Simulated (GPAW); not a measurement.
Crystal: TeAs2.

```xyz
6
Lattice="-3.5565 3.5565 2.9405 3.5565 -3.5565 2.9405 3.5565 3.5565 -2.9405" Properties=species:S:1:pos:R:3 pbc="T T T"
Te    0.0000    0.0000    0.0000
Te    0.0000    3.5565    1.4703
As    0.0000    1.7782    3.6756
As    3.5565    1.7782    0.7351
As    1.7782    3.5565   -0.7351
As    1.7782    0.0000    2.2054
```

The cell comes from a database or a generator and needn't be the stable form of this composition.

* Program: GPAW 26.7.0
* Task: relaxation of cell and atoms
* Functional: PBEsol
* Dispersion: D3
* Potentials or basis: PAW data sets generated in the run's folder for this functional
* Cutoff: 600 eV
* Basis: pw
* k mesh: 4 × 4 × 4
* Occupations: fermi-dirac, width 0.05 eV
* Spin: no spin polarisation

At the start: pressure -5.7 GPa; volume 24.80 Å³/atom.

Problem. How do energy, volume and symmetry change on relaxing?

Solution. Over 9 steps the energy falls by 42.4 meV/atom and the volume is 22.58 Å³/atom (-8.9 %); space group I4_1/amd (No. 141, to 0.05 Å).

Step by step:
```csv
step,energy change (eV),largest force (eV/Å),pressure (GPa),volume (Å³)
1,0.0000,0.0000,-5.69,148.77
2,-0.0331,0.0000,-5.35,147.84
3,-0.2424,0.0001,0.24,135.97
4,-0.2433,0.0000,-0.13,136.58
5,-0.2439,0.0000,-0.19,136.66
6,-0.2501,0.0001,-0.57,136.87
7,-0.2529,0.0002,-0.47,136.39
8,-0.2544,0.0001,-0.12,135.64
9,-0.2546,0.0001,0.00,135.47
```

Final structure:
```xyz
6
Lattice="-3.4326 3.4326 2.8743 3.4326 -3.4326 2.8743 3.4326 3.4326 -2.8743" Properties=species:S:1:pos:R:3 pbc="T T T"
Te    0.0000    0.0000    0.0000
Te    0.0000    3.4326    1.4372
As    0.0000    1.7163    3.5929
As    3.4326    1.7163    0.7186
As    1.7163    3.4326   -0.7186
As    1.7163    0.0000    2.1557
```

Caveat: the real-space grid changes only in steps as the cell moves; pairwise dispersion overbinds metals, which lowers pressure and volume.

Run time: the PBEsol+D3 cell relaxation behind this (6 atoms in its input) took 3.5 min (wall time) on one thread of Intel Xeon Platinum 8488C (Sapphire Rapids). The host was shared with other jobs, which can slow a run.
